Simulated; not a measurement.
**EuCd2P2 (P-3m1): response to moved atoms and strain**

How does EuCd2P2 (P-3m1) push back when it is distorted? Each run changes the relaxed cell in one way.

Program: an electronic-structure code. Level of theory: DFT PBE with spin–orbit coupling, plane waves, PAW. These are calculated values, not measurements.

1 further run of the same task is left out (for a known fault of the program). Runs told in other sessions of the task aren't counted.

## (1) The starting structure

It takes space group P-3m1 (No. 164, trigonal). Conventional cell: a = 4.359 Å, b = 4.359 Å, c = 7.069 Å, α = 90.00°, β = 90.00°, γ = 120.00°. Cd (site symmetry 3m) is surrounded by 4 P at 2.65 to 2.80 Å. Eu (site symmetry -3m) is surrounded by 6 P at 3.05 Å. P (site symmetry 3m) has 4 Cd at 2.65 to 2.80 Å and 3 Eu at 3.05 Å in its first shell of neighbours.

Coordinates:

```
CELL_PARAMETERS angstrom
4.35919 0.00000 0.00000
-2.17960 3.77517 0.00000
0.00000 0.00000 7.06943
ATOMIC_POSITIONS crystal
Cd 0.66667 0.33333 0.36034
Cd 0.33333 0.66667 0.63966
Eu 0.00000 0.00000 0.00000
P 0.66667 0.33333 0.75682
P 0.33333 0.66667 0.24318
```

An earlier run at PBE with spin–orbit coupling left this cell at 23.268 Å³/atom and 0.06 GPa (8×8×4 mesh).

The changes: atom 4 (P) moved 0.2 Å along x; strain e3 = +0.01, atoms carried along.

## (2) Atom 4 (P) moved 0.2 Å along x

input.yaml reads:

```yaml
crystal:
  lattice:
    - [4.3591900376, 0.0, 0.0]
    - [-2.1795950188, 3.7751693125, 0.0]
    - [0.0, 0.0, 7.0694302175]
  atoms:
    - { symbol: Cd, position: [0.6666666667, 0.3333333333, 0.3603372792] }
    - { symbol: Cd, position: [0.3333333333, 0.6666666667, 0.6396627208] }
    - { symbol: Eu, position: [0.0, 0.0, 0.0], spin: 7.0, spin_axis: [0.0, 0.0, 1.0] }
    - { symbol: P, position: [0.7125467495, 0.3333333333, 0.7568164797] }
    - { symbol: P, position: [0.3333333333, 0.6666666667, 0.2431835203] }
basis:
  ecutwfc: 420
  ecutrho_ratio: 4
kpoints:
  mp_grid: { grid: [8, 8, 4] }
hamiltonian:
  xc: pbe
scf:
  occupations: { method: gaussian, width: 0.05 }
  lower_state_search: "off"
output:
  forces: true
  stress: true
  eigenvalues: true
  populations: true
  hubbard: { sites: [{ species: Eu, l: f }] }
  write_density: true
  write_potential: true
  elf: true
  volumetric_format: npy
magnetization:
  noncollinear: true
  spin_orbit: true
checkpoint:
  read: start.run
  write: ck
  compress: false
  write_wavefunctions: false
  write_every: 100000
```

start.run holds the converged state of the cell before the atoms were moved.

Command:

```bash
$ dft run input.yaml --threads 4 --pin off --max-ram 7168MiB --backend cpu --events-out ev --progress --plain --runs-dir out
```

Output:

```text
Warning: output.stress: scf.convergence.dr2_threshold = 1e-7 eV (the SCF's general default) is looser than the 5e-10 eV advised for a printed stress (1e-10 eV for each atom of the cell: 5). What an SCF threshold leaves in a stress goes as its square root, and in the free energy as the threshold itself, and one threshold admits the most on a small cell: of the crystals measured, under no hybrid functional and no lock of the moments, on runs that ended without the residual-converged pass, on stresses that held no estimate of that error, the worst erred by over 100 MPa in a component at 1e-7 eV an atom and by under 5 at 1e-10. Set scf.convergence.dr2_threshold to 5e-10 eV or tighter. The threshold is an SCF's pass mark: one that does not reach it within its budget of iterations ends unconverged, or closes short of it on a stop that the run arms, and scf.convergence.dr2_threshold's page says what that costs each kind of run
Warning: checkpoint.read: the run can stay near the saved state's solution: 1 site(s) moved relative to the saved geometry (max |Δs| = 4.588e-2 fractional); the SCF starts from the saved state under `checkpoint.density_extrapolation: transplant`, in force with no word given. A run without `checkpoint.read` takes nothing of the state. A lower free energy from it at the same positions (and U, V and field ramp, if any), with starting moments typed, shows a solution that this start missed, and an equal or higher one rules none out (checkpoint.read, Limitations, in the input reference)
Warning: RAYON_NUM_THREADS=4 ignored (pool sized by the plan → 4); use --threads N
Eu: projections on atomic orbitals take those of the free atom [Kr 4d10] 4f7 5s2 5p6 5d0 6s2, of charge +0.00 (hamiltonian.pseudopotentials.projection_atoms); the dataset's partial waves leave at most 9.9e-4 of an orbital's norm unspanned inside its sphere
Engine: dft, x86_64-unknown-linux-gnu
Pseudopotentials: kind: paw_fr
Pseudopotential: Cd, paw_fr, valence charge 20, recommended cutoff 420 eV (normal), Cd.paw#standard-fr
Pseudopotential: Eu, paw_fr, valence charge 17, recommended cutoff 420 eV (normal), Eu.paw#standard-fr
Pseudopotential: P, paw_fr, valence charge 5, recommended cutoff 420 eV (normal), P.paw#standard-fr
Functional definition: PBE
  parameter kappa = 0.804
  parameter beta = 0.06672455060314922
  exchange = pbe_x(kappa = kappa, mu = beta*pi^2/3)
  correlation = pbe_c(beta = beta)
Crystal: 5 atoms, lattice volume = 116.339 Å³
Basis set: ecut = 420 eV, 2297 PW (Γ), exchange–correlation on 60×60×96 points (8 copies of the dense FFT grid, shifted against one another)
Bands: 82, of which v1, the nominal top of the filled ones, is band 67 counted from 1 (66 counted from 0)
Symmetry: 1 space group operations
Magnetic group: BNS 1.1 (UNI 1), of the structure as read, at distance tolerance 4.9e-5 Å
k-points: 256
Projection manifold: j_resolved (fully-relativistic pseudo-atomic orbitals)
Non-local potential: Cd, projectors of the file, l = 0: 3, l = 1: 4, l = 2: 4, l = 3: 2
Non-local potential: Eu, projectors of the file, l = 0: 3, l = 1: 4, l = 2: 4, l = 3: 6
Non-local potential: P, projectors of the file, l = 0: 2, l = 1: 4, l = 2: 4
PAW form: soft (Blöchl's): semilocal exchange-correlation on the pseudo side does not see the compensation charge
PAW one-centre angular grid: Cd, 590 points (default); XC on 64 Gauss nodes
PAW one-centre angular grid: Eu, 590 points (default); XC on 64 Gauss nodes
PAW one-centre angular grid: P, 110 points (default); XC on 64 Gauss nodes
Initial density: read from a saved state, or passed on in memory by an earlier SCF of this step, an earlier step, the calling program or the single point that the run made first, carried with its atoms to this geometry
Starting moments: Σ|m| = 7 μB on 1 of 5 sites; this step starts from the density that it was given
Initial wavefunctions: pseudopotential atomic-orbital guess
Functional: x = pbe(κ = 0.804, μ = 0.2195149727645171), c = pbe(β = 0.06672455060314922)
iter 1 solved again at ethr=1.27e-4 eV; its pass at ethr=3.10e-3 eV (dr2=8.49e-2 eV) is discarded
SCF iter   1: F=—  HF=-26804.473615 eV  |F-HF|=—  |Δ(HF+E_count)|=         —  Δρ=6.03e-3  dr2=8.04e-2  dr2_m=2.11e-4  ethr=1.27e-4  |M|=6.93e0 ∫|m|=7.04e0 μB  |m|>n=0.0e0 m-floor=0.0e0 τ_xc=7.6e-4 mc-row=0.0e0  β_m=0.30  ⟨swp⟩=3.3  Hψ=143889  notcnv=0
preconditioner: auto → Kerker (q_TF=auto, 2.489 Å⁻¹)  [metal: Δε(μ)=0.015 eV  Ē_g=10.476 eV  σ=0.050 eV  W_gap=0.17  n_scr=34 (ndim 8)  ℏωp=24.1 eV  f_vac=0.026  D(μ)=1.26/eV (n_scr^D=2)]
spin=Noncollinear: Kerker preconditioning applied to the charge; magnetization (m_x, m_y, m_z) channels mix plain (no charge-response kernel on spin).
SCF iter   2: F=—  HF=-26804.465169 eV  |F-HF|=—  |Δ(HF+E_count)|=   8.45e-3  Δρ=4.77e-3  dr2=5.17e-2  dr2_m=6.97e-5  ethr=1.20e-4  |M|=6.93e0 ∫|m|=7.04e0 μB  |m|>n=0.0e0 m-floor=0.0e0 τ_xc=7.6e-4 mc-row=0.0e0  β_m=0.61  ⟨swp⟩=2.1  Hψ=22401  notcnv=0
SCF iter   3: F=—  HF=-26804.457540 eV  |F-HF|=—  |Δ(HF+E_count)|=   7.63e-3  Δρ=7.52e-3  dr2=6.48e-2  dr2_m=1.45e-2  ethr=7.71e-5  |M|=6.92e0 ∫|m|=7.02e0 μB  |m|>n=0.0e0 m-floor=0.0e0 τ_xc=7.6e-4 mc-row=0.0e0  β_m=0.26  ⟨swp⟩=4.6  Hψ=36728  notcnv=0  defer=22  recentre
SCF iter   4: F=—  HF=-26804.453264 eV  |F-HF|=—  |Δ(HF+E_count)|=   4.28e-3  Δρ=1.93e-3  dr2=8.40e-3  dr2_m=2.48e-5  ethr=7.71e-5  |M|=6.93e0 ∫|m|=7.04e0 μB  |m|>n=0.0e0 m-floor=0.0e0 τ_xc=7.7e-4 mc-row=0.0e0  β_m=0.55  ⟨swp⟩=4.2  Hψ=28464  notcnv=0  defer=179
SCF iter   5: F=—  HF=-26804.451510 eV  |F-HF|=—  |Δ(HF+E_count)|=   1.75e-3  Δρ=4.34e-4  dr2=2.83e-4  dr2_m=2.02e-5  ethr=1.25e-5  |M|=6.93e0 ∫|m|=7.04e0 μB  |m|>n=0.0e0 m-floor=0.0e0 τ_xc=7.9e-4 mc-row=0.0e0  β_m=0.66  ⟨swp⟩=2.0  Hψ=28724  notcnv=0  defer=401
SCF iter   6: F=—  HF=-26804.451587 eV  |F-HF|=—  |Δ(HF+E_count)|=         —  Δρ=1.82e-4  dr2=3.63e-5  dr2_m=2.33e-6  ethr=4.22e-7  |M|=6.93e0 ∫|m|=7.04e0 μB  |m|>n=0.0e0 m-floor=0.0e0 τ_xc=7.9e-4 mc-row=0.0e0  β_m=0.66  ⟨swp⟩=4.1  Hψ=42030  notcnv=0  defer=401
SCF iter   7: F=—  HF=-26804.451894 eV  |F-HF|=—  |Δ(HF+E_count)|=   3.07e-4  Δρ=1.32e-4  dr2=9.75e-6  dr2_m=7.80e-6  ethr=5.41e-8  |M|=6.93e0 ∫|m|=7.04e0 μB  |m|>n=0.0e0 m-floor=0.0e0 τ_xc=7.9e-4 mc-row=0.0e0  β_m=0.66  ⟨swp⟩=6.0  Hψ=67729  notcnv=0  defer=1839
SCF iter   8: F=—  HF=-26804.451989 eV  |F-HF|=—  |Δ(HF+E_count)|=   9.47e-5  Δρ=1.51e-4  dr2=8.73e-6  dr2_m=1.10e-5  ethr=1.45e-8  |M|=6.93e0 ∫|m|=7.04e0 μB  |m|>n=0.0e0 m-floor=0.0e0 τ_xc=7.8e-4 mc-row=0.0e0  β_m=0.83  ⟨swp⟩=6.6  Hψ=68969  notcnv=0  defer=2243
SCF iter   9: F=—  HF=-26804.452067 eV  |F-HF|=—  |Δ(HF+E_count)|=   7.80e-5  Δρ=1.28e-4  dr2=6.87e-6  dr2_m=8.06e-6  ethr=1.30e-8  |M|=6.93e0 ∫|m|=7.04e0 μB  |m|>n=0.0e0 m-floor=0.0e0 τ_xc=7.7e-4 mc-row=0.0e0  β_m=0.91  ⟨swp⟩=6.7  Hψ=69585  notcnv=0  defer=2243
SCF iter  10: F=—  HF=-26804.452144 eV  |F-HF|=—  |Δ(HF+E_count)|=   7.68e-5  Δρ=5.71e-5  dr2=2.79e-6  dr2_m=1.55e-6  ethr=1.03e-8  |M|=6.93e0 ∫|m|=7.04e0 μB  |m|>n=0.0e0 m-floor=0.0e0 τ_xc=7.9e-4 mc-row=0.0e0  β_m=0.96  ⟨swp⟩=6.8  Hψ=80066  notcnv=0  defer=2243
SCF iter  11: F=—  HF=-26804.452150 eV  |F-HF|=—  |Δ(HF+E_count)|=   6.48e-6  Δρ=1.20e-4  dr2=8.21e-6  dr2_m=4.71e-6  ethr=4.17e-9  |M|=6.93e0 ∫|m|=7.04e0 μB  |m|>n=0.0e0 m-floor=0.0e0 τ_xc=8.3e-4 mc-row=0.0e0  β_m=0.96  ⟨swp⟩=7.4  Hψ=85805  notcnv=0  defer=2243
SCF iter  12: F=—  HF=-26804.452162 eV  |F-HF|=—  |Δ(HF+E_count)|=   1.19e-5  Δρ=7.64e-5  dr2=4.39e-6  dr2_m=1.27e-6  ethr=4.17e-9  |M|=6.93e0 ∫|m|=7.04e0 μB  |m|>n=0.0e0 m-floor=0.0e0 τ_xc=7.8e-4 mc-row=0.0e0  β_m=0.82  ⟨swp⟩=6.6  Hψ=80365  notcnv=0  defer=2243
SCF iter  13: F=—  HF=-26804.452159 eV  |F-HF|=—  |Δ(HF+E_count)|=   3.55e-6  Δρ=3.25e-5  dr2=4.27e-7  dr2_m=1.74e-7  ethr=4.17e-9  |M|=6.93e0 ∫|m|=7.04e0 μB  |m|>n=0.0e0 m-floor=0.0e0 τ_xc=7.8e-4 mc-row=0.0e0  β_m=0.81  ⟨swp⟩=4.2  Hψ=51073  notcnv=0  defer=2237
SCF iter  14: F=—  HF=-26804.452160 eV  |F-HF|=—  |Δ(HF+E_count)|=   9.42e-7  Δρ=9.21e-6  dr2=9.44e-8  dr2_m=2.77e-8  ethr=1.49e-10  |M|=6.93e0 ∫|m|=7.04e0 μB  |m|>n=0.0e0 m-floor=0.0e0 τ_xc=7.9e-4 mc-row=0.0e0  β_m=0.73  ⟨swp⟩=20.8  Hψ=270834  notcnv=0
iter 15 met the thresholds in force, and the SCF goes on: an eigenvalue changes by 0.79 meV, over its tolerance of 0.50 meV (output.eigenvalues, Limitations)
SCF iter  15: F=-26804.452160 eV  HF=-26804.452160 eV  |F-HF|=3.14e-8  |Δ(HF+E_count)|=   2.88e-8  Δρ=6.84e-6  dr2=2.53e-8  dr2_m=1.36e-8  ethr=1.41e-10  |M|=6.93e0 ∫|m|=7.04e0 μB  |m|>n=0.0e0 m-floor=0.0e0 τ_xc=7.9e-4 mc-row=0.0e0  β_m=0.86  ⟨swp⟩=18.2  Hψ=246032  notcnv=0
SCF iter  16: F=-26804.452160 eV  HF=-26804.452160 eV  |F-HF|=1.36e-9  |Δ(HF+E_count)|=   2.35e-8  Δρ=1.74e-6  dr2=2.19e-9  dr2_m=7.22e-10  ethr=3.78e-11  |M|=6.93e0 ∫|m|=7.04e0 μB  |m|>n=0.0e0 m-floor=0.0e0 τ_xc=7.9e-4 mc-row=0.0e0  ⟨swp⟩=11.9  Hψ=198582  notcnv=0
SCF 1 converged in 16 iterations: F = -26804.452160 eV  dr2 = 2.19e-9
SCF converged after 16 iterations
an eigenvalue changed by more than its tolerance at an iteration that met the thresholds in force, so the SCF went on 1 time: the last check found none over its tolerance
Magnetization: |M| = 6.9256 μB,  M = (-3.5214, -1.3577, +5.8070) μB
Absolute magnetization: 7.0473 μB (∫|m|, with the PAW one-centre terms)
Moment direction: turned by 0.5763 rad
  site 0: m = (-0.0020, -0.0007, +0.0032) μB, |m| = 0.0038 μB  (R = 1.09 Å)
  site 1: m = (-0.0020, -0.0008, +0.0033) μB, |m| = 0.0039 μB  (R = 1.03 Å)
  site 2: m = (-3.3935, -1.3084, +5.5968) μB, |m| = 6.6748 μB  (R = 1.20 Å)
  site 3: m = (+0.0096, +0.0037, -0.0159) μB, |m| = 0.0189 μB  (R = 1.03 Å)
  site 4: m = (+0.0102, +0.0039, -0.0170) μB, |m| = 0.0202 μB  (R = 1.09 Å)
Free energy (F): -26804.452160 eV
Harris-Foulkes:  -26804.452160 eV  (|F-HF|=1.36e-9)
Internal energy: -26804.450823 eV  (E = F + TS)
E sigma→0 (E₀):  -26804.451491 eV
Entropy (-TS):   -0.001336 eV (-0.267 meV/atom)
Fermi energy:    11.567360 eV
--- Per-component energies (eV) ---
  E_band       = -886.966356
  E_kinetic    = 1503.212465
  E_local      = -9438.753085  (includes V_loc(G=0)·N_el)
  E_nonlocal   = 600.751893
  E_hartree    = 4265.275731
  E_xc         = -656.056556
  E_vxc        = -770.902188  (∫ρ·V_xc dr)
  E_paw        = -15702.380669  (= ΣΔE_a)
  E_vpaw       = -1311.828508  (= ΣTr[D̂ρ^β])
  E_aug_tail   = 0.000032  (compensation charges beyond the density's cutoff)
  E_ewald      = -7376.500635
  E_smearing   = -0.001336  (= −TS)
  E_closure    = 0.000000  (closes the sum)
  Σ components = -26804.452160   (vs F -26804.452160, Δ=0.00e0)
--- Forces (eV/Å), atoms counted from 1 ---
  atom   1  Cd    -0.03148789     0.00049883     0.01995156
  atom   2  Cd     0.74829065     0.21779021    -0.12955904
  atom   3  Eu     0.23016594    -0.05774090     0.07512604
  atom   4  P     -1.05787705    -0.16133752     0.03683230
  atom   5  P      0.11090554     0.00078849    -0.00234867
  max |Σ_I F_I| component: 2.82e-6 eV/Å
--- Stress (GPa, compression-positive) ---
        0.913505       0.823712      -0.206719
        0.823714       0.350507      -0.409103
       -0.206716      -0.409099       0.337267
  P = ⅓ Tr σ = 0.5338 GPa (5.338 kbar)
--- Band table (eV; the first three rows and the last of 256) ---
  k-point 0: bands = ["-91.8711", "-91.8694", "-91.8463", "-91.8447", "-56.9803", "-56.9795", "-56.9551", "-56.9543", "-51.1625", "-51.1616", "-51.1558", "-51.1542", "-51.1352", "-51.1336", "-51.1315", "-51.1305", "-29.9197", "-26.8785", "-10.9195", "-10.2343", "-7.6048", "-6.5507", "-5.9868", "-5.4163", "-0.3241", "-0.2971", "0.2990", "0.3402", "1.5552", "1.5568", "1.5757", "1.5775", "1.6686", "1.6715", "1.8587", "1.8624", "2.2483", "2.2495", "2.3159", "2.3184", "2.4094", "2.4146", "2.5235", "2.5280", "2.6105", "2.6148", "2.8282", "2.8534", "5.8247", "5.9241", "9.0446", "9.1507", "9.1570", "9.2883", "10.0230", "10.1540", "10.1974", "10.3099", "10.4262", "10.5153", "10.9696", "11.1073", "11.1918", "11.2719", "11.2881", "11.4387", "11.4767", "11.5964", "11.6604", "11.6947", "11.8749", "12.6372", "12.8300", "13.0224", "13.2114", "13.3604", "13.5800", "14.0954", "14.2814", "14.6341", "14.7775", "14.9949"]
[... 3 lines left out ...]
--- Löwdin populations: 5 sites ---
  site symbol       q [e]
     0     Cd     18.7753
     1     Cd     18.7733
     2     Eu     17.1185
     3      P      5.9259
     4      P      5.9289
  spilling = 0.007138 (of n_electrons = 67.000000)
--- Occupation matrices: 1 shell (Löwdin-built; ε = 2.00e-2, provisional) ---
  Eu2 f_4F: site group C1 (1)
  Eu2 f_4F spinor Tr n = 6.8776  λ = 0.001 0.003 0.004 0.004 0.008 0.008 0.009 0.936 0.965 0.976 0.989 0.990 0.991 0.994  [7× z3 0.14 (T2u 0.43) A1/2(1.00) | y(3x2-y2) 0.29 (T1u 0.78) A1/2(1.00) | 6× z3 0.16 (T2u 0.47) A1/2(1.00)]
  Tr n, λ and their labels are of the run-group-symmetrised matrices; stabiliser: 1 of 2 elements of G0×{1,Θ} (closed), max defect 9.0e-16 at τ = 4.2e-3
```

It took 4.5 min on 4 threads of Intel Xeon 6975P-C (Granite Rapids), shared host; peak memory 3.7 GiB.

This gives: volume 23.268 Å³/atom, pressure 0.53 GPa, a metal on this mesh, spin moments in the atoms' spheres Eu 6.67 μB.

Forces on the atoms, as numbers:

```
atom  x (eV/Å)  y (eV/Å)  z (eV/Å)
 Cd1    -0.031     0.000     0.020
 Cd2     0.748     0.218    -0.130
 Eu3     0.230    -0.058     0.075
  P4    -1.058    -0.161     0.037
  P5     0.111     0.001    -0.002
```

Density in a lattice plane of the grid's cell (edges 4.36 and 7.07 Å, at 0.333 of the third edge), which holds Cd and P.

Values in e/Å³, 12 rows by 8 columns:
```
 0.13  0.13  0.11  0.09  0.15  0.28  0.32  0.21
 0.21  0.10  0.08  0.13  0.38  0.70  0.68  0.57
 0.29  0.14  0.11  0.17  0.51  0.38  0.13  0.68
 0.24  0.20  0.16  0.15  0.34  0.64  0.67  0.50
 0.13  0.15  0.13  0.10  0.16  0.28  0.29  0.20
 0.08  0.07  0.07  0.09  0.22  0.56  0.45  0.17
 0.11  0.08  0.09  0.17  1.57 11.32  7.61  0.65
 0.18  0.16  0.16  0.24  2.52 18.90 12.72  0.97
 0.19  0.23  0.22  0.20  0.43  1.77  1.25  0.28
 0.14  0.20  0.19  0.13  0.10  0.13  0.12  0.10
 0.10  0.18  0.16  0.08  0.05  0.05  0.05  0.06
 0.11  0.22  0.18  0.08  0.06  0.07  0.08  0.08
```
Columns run along the first of these edges and rows up along the second, over one cell in 8 and 12 even steps from the bottom left corner. Atoms in the plane (fractional): Cd at (0.67, 0.36), P at (0.71, 0.76).

ELF in the same plane.

Ten even steps from ' ' (0.01) to '@' (0.86):
```
    ....    ..--**%%%%##++::
::          --##@@@@@@@@%%++
++::      ::**@@@@@@%%@@@@%%
##--......==%%@@%%--  --%%@@
##==::..::==##@@**      ##@@
**--::..::--**@@%%==..==%%%%
==::::....::++%%@@@@%%%%%%##
::::........--++####%%##**==
............::::::::------::
..................::::......
..............::==++++==::..
::::----::::::==**%%%%++--..
::==++++==::::==##@@@@**--::
==**##**++--::--++##**++::::
++######**==::::--====--..::
++********==--::::::::::::--
------------::............::
........................  ..
  ......          ....      
  ........    ..::----::..  
```
Columns run along the first of these edges and rows up along the second, over one cell in 14 and 20 even steps from the bottom left corner. Atoms in the plane (fractional): Cd at (0.67, 0.36), P at (0.71, 0.76).

Both are smooth fields of the valence electrons: close to the nuclei they are not physical.

The highest ELF values outside the cores: 0.87 beside P, off the lines to its neighbours, 0.9 Å from P; 0.85 on the P–Cd line, 0.9 Å from P; 0.85 in the shell around P, 0.9 Å from P.

The z part of the spin density in a lattice plane of the grid's cell (edges 4.36 and 7.07 Å, at 0.333 of the third edge), which holds Cd and P.

Ten even steps from '0' (-0.01 e/Å³) to '9' (0.03 e/Å³):
```
67886543333345
55665443211234
44554432100023
34444332111123
33333322223222
23333322233322
23333322233322
33333332333333
33333333333333
33333333333333
33333333333333
33333333333333
33333333333333
33333333333333
33433333222333
34444333333333
45554443333344
56665444444444
67886544444445
68997544333445
```
Columns run along the first of these edges and rows up along the second, over one cell in 14 and 20 even steps from the bottom left corner. Atoms in the plane (fractional): Cd at (0.67, 0.36), P at (0.71, 0.76).

[end of part 1 of 2]
